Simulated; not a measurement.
**OH on Cs (110)**

This session takes Cs and sets out to find where and how strongly OH adsorbs.

Program: an electronic-structure code. Level of theory: DFT PBE, scalar-relativistic, plane waves, PAW. These are calculated values, not measurements.

3 further runs of the same task are left out: 3 set aside as unsound or not needed.

## 1. Starting point

Symmetry: Cmme, No. 67, orthorhombic system. The conventional cell has a = 7.652 Å, b = 7.980 Å, c = 20.826 Å, α = 90.00°, β = 90.00°, γ = 90.00°.

Coordinates:

```cif
data_structure
_symmetry_space_group_name_H-M 'P 1'
_symmetry_Int_Tables_number 1
_cell_length_a 5.5279
_cell_length_b 5.5279
_cell_length_c 20.8262
_cell_angle_alpha 90.000
_cell_angle_beta 90.000
_cell_angle_gamma 87.602
_cell_volume 635.84
loop_
_atom_site_label
_atom_site_type_symbol
_atom_site_fract_x
_atom_site_fract_y
_atom_site_fract_z
_atom_site_occupancy
Cs1 Cs 0.50000 0.50000 0.40814 1
Cs2 Cs 0.00000 0.00000 0.59186 1
```

Planes are indexed in the bulk's conventional cell (I4/mmm (No. 139)), a = 5.411 Å, b = 5.411 Å, c = 7.980 Å, α = 90.00°, β = 90.00°, γ = 90.00°.

This (110) slab, 3.8 Å thick as cut, with 17 Å of vacuum; its outer planes are Cs (top) and Cs (bottom), was relaxed beforehand with its lower half held: -11341.2789 eV, work function 2.09 eV.

## 2. OH at the top (Cs) site

input.yaml reads:

```yaml
crystal:
  lattice:
    - [5.5279055559, 0.0, 0.0]
    - [0.231277572, 5.5230653192, 0.0]
    - [0.0, 0.0, 23.7061768948]
  atoms:
    - { symbol: Cs, position: [0.5, 0.5, 0.3585563391] }
    - { symbol: Cs, position: [0.0, 0.0, 0.5199563366] }
    - { symbol: O, position: [0.0, 0.0, 0.6507239426] }
    - { symbol: H, position: [0.0455523051, 0.0543490316, 0.6878450695] }
basis:
  ecutwfc: 420
kpoints:
  mp_grid: { grid: [5, 5, 1] }
hamiltonian:
  xc: pbe
scf:
  occupations: { method: gaussian, width: 0.1 }
output:
  forces: true
  eigenvalues: true
relax:
  adjacent_minimum: "off"
  f_tol: 0.03
  max_steps: 70
  constraints: [{ sites: [0] }]
efield:
  axis: 3
  dipole_correction: true
  ramp_width: 0.04
```

Started as:

```sh
$ dft run input.yaml --threads 1 --pin off --max-ram 3072MiB --backend cpu --events-out ev --progress --plain --runs-dir out
```

Log:

```text
Warning: RAYON_NUM_THREADS=1 ignored (pool sized by the plan → 1); use --threads N
Engine: dft, aarch64-unknown-linux-gnu
Pseudopotentials: kind: paw
Pseudopotential: Cs, paw, valence charge 9, recommended cutoff 420 eV (normal), Cs.paw
Pseudopotential: O, paw, valence charge 6, recommended cutoff 420 eV (normal), O.paw
Pseudopotential: H, paw, valence charge 1, recommended cutoff 420 eV (normal), H.paw
Functional definition: PBE
  parameter kappa = 0.804
  parameter beta = 0.06672455060314922
  exchange = pbe_x(kappa = kappa, mu = beta*pi^2/3)
  correlation = pbe_c(beta = beta)
Crystal: 4 atoms, lattice volume = 723.773 Å³
Basis set: ecut = 420 eV, 14155 PW (Γ), exchange–correlation on 80×80×320 points (8 copies of the dense FFT grid, shifted against one another)
Bands: 17, of which v1, the nominal top of the filled ones, is band 13 counted from 1 (12 counted from 0)
Symmetry: 1 space group operations
Space group: P1 (ITA 1), of the structure as read, at distance tolerance 9.0e-5 Å
k-points: 13 of 25 (time reversal used)
Non-local potential: Cs, projectors of the file, l = 0: 3, l = 1: 2, l = 2: 2, l = 3: 2
Non-local potential: O, projectors of the file, l = 0: 2, l = 1: 2, l = 2: 1
Non-local potential: H, projectors of the file, l = 0: 2, l = 1: 1
PAW form: soft (Blöchl's): semilocal exchange-correlation on the pseudo side does not see the compensation charge
PAW one-centre angular grid: Cs, 194 points (default); XC on 64 Gauss nodes
PAW one-centre angular grid: O, 110 points (default); XC on 64 Gauss nodes
PAW one-centre angular grid: H, 110 points (default); XC on 64 Gauss nodes
Initial density: superposition of atomic densities (neutral atoms: chi_scale 0, normalization atom), corrected by the library's trained network
Initial wavefunctions: pseudopotential atomic-orbital guess
Functional: x = pbe(κ = 0.804, μ = 0.2195149727645171), c = pbe(β = 0.06672455060314922)
SCF iter   1: F=—  HF=-11924.822719 eV  |F-HF|=—  |Δ(HF+E_count)|=         —  Δρ=6.57e-2  dr2=1.36e2  ethr=1.77e-3  p=-0.952 e·Å  D=-2.38e-1 V/Å  ΔV_dip=5.64 eV  dr2_dipole=5.41e1  V_vac-E_F(+/−)=6.63/0.98 eV  ⟨swp⟩=12.5  Hψ=2001  notcnv=0
efield: sawtooth ramp at fractional position 0.0032 (placed from the atoms, in the widest stretch of the axis that holds none; the zero of the levels goes with the place), width 0.0400; the density the first Hamiltonian is built on has a dipole p = -0.952 e·Å; the dipole correction subtracts the counter field D = -2.38e-1 V/Å, which shifts the + side's vacuum level by +5.64 eV against the − side's; the planar-averaged density in the ramp window peaks in size at 1.6e-5 e/Å³
preconditioner: auto → LDOS  [metal: Δε(μ)=0.051 eV  Ē_g=1.860 eV  σ=0.100 eV  W_gap=0.27  n_scr=46 (ndim 8)  ℏωp=3.7 eV  f_vac=0.586  D(μ)=15.98/eV (n_scr^D=102)  β→1.0]
SCF iter   2: F=—  HF=-11922.628014 eV  |F-HF|=—  |Δ(HF+E_count)|=    2.19e0  Δρ=2.42e-2  dr2=5.58e0  ethr=1.77e-3  p=-0.807 e·Å  D=-2.02e-1 V/Å  ΔV_dip=4.78 eV  dr2_dipole=2.27e0  V_vac-E_F(+/−)=6.28/1.50 eV  ⟨swp⟩=3.2  Hψ=480  notcnv=0
SCF iter   3: F=—  HF=-11923.166126 eV  |F-HF|=—  |Δ(HF+E_count)|=   5.38e-1  Δρ=2.69e-2  dr2=1.23e1  ethr=1.77e-3  p=-0.781 e·Å  D=-1.95e-1 V/Å  ΔV_dip=4.63 eV  dr2_dipole=4.58e0  V_vac-E_F(+/−)=5.97/1.34 eV  ⟨swp⟩=2.2  Hψ=483  notcnv=0
SCF iter   4: F=—  HF=-11923.133635 eV  |F-HF|=—  |Δ(HF+E_count)|=   3.25e-2  Δρ=9.83e-3  dr2=1.62e0  ethr=1.77e-3  p=-0.731 e·Å  D=-1.83e-1 V/Å  ΔV_dip=4.33 eV  dr2_dipole=5.82e-1  V_vac-E_F(+/−)=6.05/1.72 eV  ⟨swp⟩=2.0  Hψ=313  notcnv=0
SCF iter   5: F=—  HF=-11923.424602 eV  |F-HF|=—  |Δ(HF+E_count)|=   2.91e-1  Δρ=7.40e-3  dr2=5.64e-1  ethr=1.77e-3  p=-0.724 e·Å  D=-1.81e-1 V/Å  ΔV_dip=4.29 eV  dr2_dipole=1.51e-1  V_vac-E_F(+/−)=5.91/1.62 eV  ⟨swp⟩=2.2  Hψ=354  notcnv=0
SCF iter   6: F=—  HF=-11923.431370 eV  |F-HF|=—  |Δ(HF+E_count)|=   6.77e-3  Δρ=3.93e-3  dr2=4.71e-1  ethr=1.77e-3  p=-0.728 e·Å  D=-1.82e-1 V/Å  ΔV_dip=4.31 eV  dr2_dipole=1.29e-1  V_vac-E_F(+/−)=5.98/1.67 eV  ⟨swp⟩=2.0  Hψ=325  notcnv=0
SCF iter   7: F=—  HF=-11923.428365 eV  |F-HF|=—  |Δ(HF+E_count)|=   3.01e-3  Δρ=2.56e-3  dr2=7.09e-2  ethr=1.77e-3  p=-0.717 e·Å  D=-1.79e-1 V/Å  ΔV_dip=4.25 eV  dr2_dipole=1.59e-2  V_vac-E_F(+/−)=6.01/1.76 eV  ⟨swp⟩=1.2  Hψ=250  notcnv=0
SCF iter   8: F=—  HF=-11923.428159 eV  |F-HF|=—  |Δ(HF+E_count)|=   2.05e-4  Δρ=2.90e-3  dr2=3.60e-2  ethr=2.83e-4  p=-0.707 e·Å  D=-1.77e-1 V/Å  ΔV_dip=4.19 eV  dr2_dipole=5.67e-3  V_vac-E_F(+/−)=6.05/1.86 eV  ⟨swp⟩=1.2  Hψ=240  notcnv=0
SCF iter   9: F=—  HF=-11923.426817 eV  |F-HF|=—  |Δ(HF+E_count)|=   1.34e-3  Δρ=1.60e-3  dr2=7.96e-3  ethr=1.44e-4  p=-0.706 e·Å  D=-1.77e-1 V/Å  ΔV_dip=4.19 eV  dr2_dipole=4.93e-4  V_vac-E_F(+/−)=6.07/1.89 eV  ⟨swp⟩=1.0  Hψ=237  notcnv=0
SCF iter  10: F=—  HF=-11923.426192 eV  |F-HF|=—  |Δ(HF+E_count)|=   6.26e-4  Δρ=4.13e-4  dr2=9.60e-4  ethr=3.18e-5  p=-0.704 e·Å  D=-1.76e-1 V/Å  ΔV_dip=4.17 eV  dr2_dipole=1.92e-4  V_vac-E_F(+/−)=6.11/1.94 eV  ⟨swp⟩=2.0  Hψ=234  notcnv=0
SCF iter  11: F=—  HF=-11923.426252 eV  |F-HF|=—  |Δ(HF+E_count)|=   6.07e-5  Δρ=1.04e-4  dr2=5.72e-5  ethr=3.84e-6  p=-0.704 e·Å  D=-1.76e-1 V/Å  ΔV_dip=4.17 eV  dr2_dipole=1.56e-5  V_vac-E_F(+/−)=6.11/1.94 eV  ⟨swp⟩=1.1  Hψ=222  notcnv=0
SCF iter  12: F=—  HF=-11923.426269 eV  |F-HF|=—  |Δ(HF+E_count)|=   1.68e-5  Δρ=5.94e-5  dr2=4.87e-5  ethr=9.00e-8  p=-0.703 e·Å  D=-1.76e-1 V/Å  ΔV_dip=4.17 eV  dr2_dipole=7.29e-6  V_vac-E_F(+/−)=6.10/1.94 eV  ⟨swp⟩=12.2  Hψ=1298  notcnv=0
SCF iter  13: F=—  HF=-11923.426283 eV  |F-HF|=—  |Δ(HF+E_count)|=   1.38e-5  Δρ=3.60e-5  dr2=2.32e-5  ethr=1.95e-7  p=-0.702 e·Å  D=-1.76e-1 V/Å  ΔV_dip=4.16 eV  dr2_dipole=5.12e-6  V_vac-E_F(+/−)=6.10/1.94 eV  ⟨swp⟩=1.0  Hψ=221  notcnv=0
SCF iter  14: F=-11923.426283 eV  HF=-11923.426283 eV  |F-HF|=2.25e-7  |Δ(HF+E_count)|=   2.68e-7  Δρ=1.96e-5  dr2=2.35e-6  ethr=9.00e-8  p=-0.702 e·Å  D=-1.75e-1 V/Å  ΔV_dip=4.16 eV  dr2_dipole=4.57e-7  V_vac-E_F(+/−)=6.10/1.94 eV  ⟨swp⟩=6.2  Hψ=897  notcnv=0
SCF 1 converged in 14 iterations: F = -11923.426283 eV  dr2 = 2.35e-6
relax step   1: F+E_penalty+E_count = -11923.42628292 eV  Δ(F+E_penalty+E_count) = +0.000e0 eV  max|allowed force component| = 1.386e0 eV/Å  Δτ_max = 0.0000 Å  (14 SCF iters, dr2 threshold 2.25e-5 eV, accepted)
[... 13 lines left out ...]
relax step   2: F+E_penalty+E_count = -11923.86347042 eV  Δ(F+E_penalty+E_count) = -4.372e-1 eV  max|allowed force component| = 1.333e0 eV/Å  Δτ_max = 0.1946 Å  (8 SCF iters, dr2 threshold 1.00e-4 eV, accepted)
[... 10 lines left out ...]
relax step   3: F+E_penalty+E_count = -11924.22825420 eV  Δ(F+E_penalty+E_count) = -3.648e-1 eV  max|allowed force component| = 6.039e-1 eV/Å  Δτ_max = 0.1945 Å  (7 SCF iters, dr2 threshold 1.00e-4 eV, accepted)
[... 10 lines left out ...]
relax step   4: F+E_penalty+E_count = -11924.14351691 eV  Δ(F+E_penalty+E_count) = +8.474e-2 eV  max|allowed force component| = 2.008e0 eV/Å  Δτ_max = 0.1477 Å  (6 SCF iters, dr2 threshold 7.48e-5 eV, rejected (line search))
[... 12 lines left out ...]
relax step   5: F+E_penalty+E_count = -11924.26203309 eV  Δ(F+E_penalty+E_count) = -3.378e-2 eV  max|allowed force component| = 4.486e-1 eV/Å  Δτ_max = 0.0704 Å  (8 SCF iters, accepted)
[... 7 lines left out ...]
relax step   6: F+E_penalty+E_count = -11924.26476971 eV  Δ(F+E_penalty+E_count) = -2.737e-3 eV  max|allowed force component| = 2.385e-2 eV/Å  Δτ_max = 0.0205 Å  (4 SCF iters, dr2 threshold 4.13e-5 eV, accepted)
[... 8 lines left out ...]
relax step   7: F+E_penalty+E_count = -11924.26477279 eV  Δ(F+E_penalty+E_count) = -3.082e-6 eV  max|allowed force component| = 2.468e-2 eV/Å  Δτ_max = 0.0000 Å  (4 SCF iters, accepted)
SCF converged after 4 iterations
Free energy (F): -11924.264773 eV
Harris-Foulkes:  -11924.264773 eV  (|F-HF|=5.76e-8)
Internal energy: -11924.251060 eV  (E = F + TS)
E sigma→0 (E₀):  -11924.257916 eV
Entropy (-TS):   -0.013713 eV (-3.428 meV/atom)
Fermi energy:    -2.319346 eV
Dipole field:    D = -0.163953 V/Å  (p = -0.655782 e·Å, saw-weighted, corrected)
Work function:   Φ+ = 5.9443 eV   Φ− = 2.0576 eV
Levels:          The Fermi level and band energies are counted from a zero that moves with the ramp; work functions are not
--- Per-component energies (eV) ---
  E_band       = -310.043553
  E_kinetic    = 472.302272
  E_local      = -4304.453580  (includes V_loc(G=0)·N_el)
  E_nonlocal   = 110.536351
  E_hartree    = 1923.906183
  E_xc         = -429.569036
  E_vxc        = -356.175774  (∫ρ·V_xc dr)
  E_paw        = -10292.177473  (= ΣΔE_a)
  E_vpaw       = -77.962735  (= ΣTr[D̂ρ^β])
  E_aug_tail   = 0.001184  (compensation charges beyond the density's cutoff)
  E_efield     = 0.053759  (sawtooth field / dipole correction)
  E_vefield    = -2.095576  (∫n·V_field dr)
  E_ewald      = 595.149281
  E_smearing   = -0.013713  (= −TS)
  E_closure    = 0.000000  (closes the sum)
  Σ components = -11924.264773   (vs F -11924.264773, Δ=0.00e0)
--- Forces (eV/Å), atoms counted from 1 ---
  atom   1  Cs     0.00163924     0.00202950    -0.01146829
  atom   2  Cs    -0.01183192    -0.01188056    -0.01146006
  atom   3  O      0.01837257     0.01991558    -0.00191489
  atom   4  H     -0.00816677    -0.01005090     0.02468374
  max |Σ_I F_I| component: 1.60e-4 eV/Å
--- Band table (eV; the first three rows and the last of 13) ---
  k-point 0: bands = ["-26.6131", "-24.1157", "-18.8355", "-13.4497", "-13.3629", "-13.3605", "-11.1009", "-11.0285", "-11.0232", "-5.6153", "-3.3357", "-2.4660", "-2.4643", "-1.7231", "-1.0965", "-0.9684", "0.2724"]
  k-point 1: bands = ["-26.6125", "-24.1150", "-18.8353", "-13.4477", "-13.3830", "-13.3599", "-11.1000", "-11.0484", "-11.0239", "-5.6118", "-3.0876", "-2.4914", "-2.4623", "-1.5914", "-0.9720", "-0.9119", "-0.0348"]
  k-point 2: bands = ["-26.6116", "-24.1140", "-18.8351", "-13.4444", "-13.4168", "-13.3572", "-11.1038", "-11.0789", "-11.0209", "-5.6062", "-2.5681", "-2.4641", "-2.4077", "-1.4658", "-1.3350", "-0.5289", "-0.4327"]
  k-point 12: bands = ["-26.6110", "-24.1134", "-18.8349", "-13.4424", "-13.4146", "-13.3779", "-11.0998", "-11.0800", "-11.0423", "-5.6037", "-2.5418", "-2.4877", "-2.1567", "-1.3728", "-1.1906", "-0.5375", "-0.4966"]
--- Relaxed structure (7 steps of the walk, 6 accepted, 0 SCFs on fresh bases) ---
  F+E_penalty+E_count = -11924.26477279 eV   max|allowed force component| = 2.468e-2 eV/Å
  atoms:
    - { symbol: Cs, position: [0.49999999999999994, 0.4999999999999999, 0.35855633909999995] }
    - { symbol: Cs, position: [0.0017652283968680059, 0.0020694461167811936, 0.5351580583056958] }
    - { symbol: O, position: [0.007640361623199319, 0.008006872720292999, 0.6328422377357509] }
    - { symbol: H, position: [0.030942078933417928, 0.03761620756092989, 0.6727051374335681] }
```

Wall time 2.2 min (1 thread of an Arm CPU, shared host); peak memory 0.75 GiB.

Relaxation path:

| step | E - E(step 1) (eV/cell) | largest force component (eV/Å) |
| --- | --- | --- |
| 1 | 0.0000 | 1.3864 |
| 2 | -0.4372 | 1.3334 |
| 3 | -0.8020 | 0.6039 |
| 4 | -0.7172 | 2.0079 |
| 5 | -0.8358 | 0.4486 |
| 6 | -0.8385 | 0.0239 |
| 7 | -0.8385 | 0.0247 |

Step 1 is the start. Step 4 was tried and not accepted.

A dipole layer in the vacuum cancels the field that periodic copies would set up if the slab's two faces differ.

Atoms 1 (counted from 1; the input counts from 0) are held at their places.

From the log: work function 5.94 eV (top face), 2.06 eV (bottom face); dipole along +c -0.656 e·Å per cell.

Plane-averaged electrostatic potential energy of an electron across the slab, counted from the Fermi level:

z (Å), V (eV) and a bar:
```
     2.67       2.06 #################
     2.96       2.06 #################
     3.56       2.05 #################
     3.85       2.05 #################
     4.15       2.04 #################
     4.74       2.02 #################
     5.04       2.00 #################
     5.33       1.96 #################
     5.93       1.83 ################
     6.22       1.71 ################
     6.52       1.54 ###############
     7.11       0.86 #############
     7.41       0.08 ###########
     7.70      -1.33 ######
     8.30      -3.02 
     8.59      -3.09 
     8.89      -2.71 #
     9.48      -0.35 #########
     9.78       0.69 #############
    10.08       1.18 ##############
    10.67       1.54 ###############
    10.96       1.52 ###############
    11.26       1.32 ###############
    11.85      -0.48 #########
    12.15      -1.60 #####
    12.45      -2.07 ###
    12.74      -1.99 ####
    13.33      -0.20 ##########
    13.63       1.71 ################
    13.93       3.48 ######################
    14.52       4.65 ##########################
    14.82       4.24 ########################
    15.11       4.29 #########################
    15.71       5.58 #############################
    16.00       5.31 ############################
    16.30       5.68 #############################
    16.89       5.91 ##############################
    17.19       5.93 ##############################
    17.48       5.94 ##############################
    18.08       5.94 ##############################
    18.37       5.94 ##############################
    18.67       5.94 ##############################
    19.26       5.94 ##############################
    19.56       5.94 ##############################
    19.85       5.94 ##############################
    20.45       5.94 ##############################
    20.74       5.94 ##############################
    21.04       5.94 ##############################
    21.63       5.94 ##############################
    21.93       5.94 ##############################
```

(Part 1 of 4 ends here.)
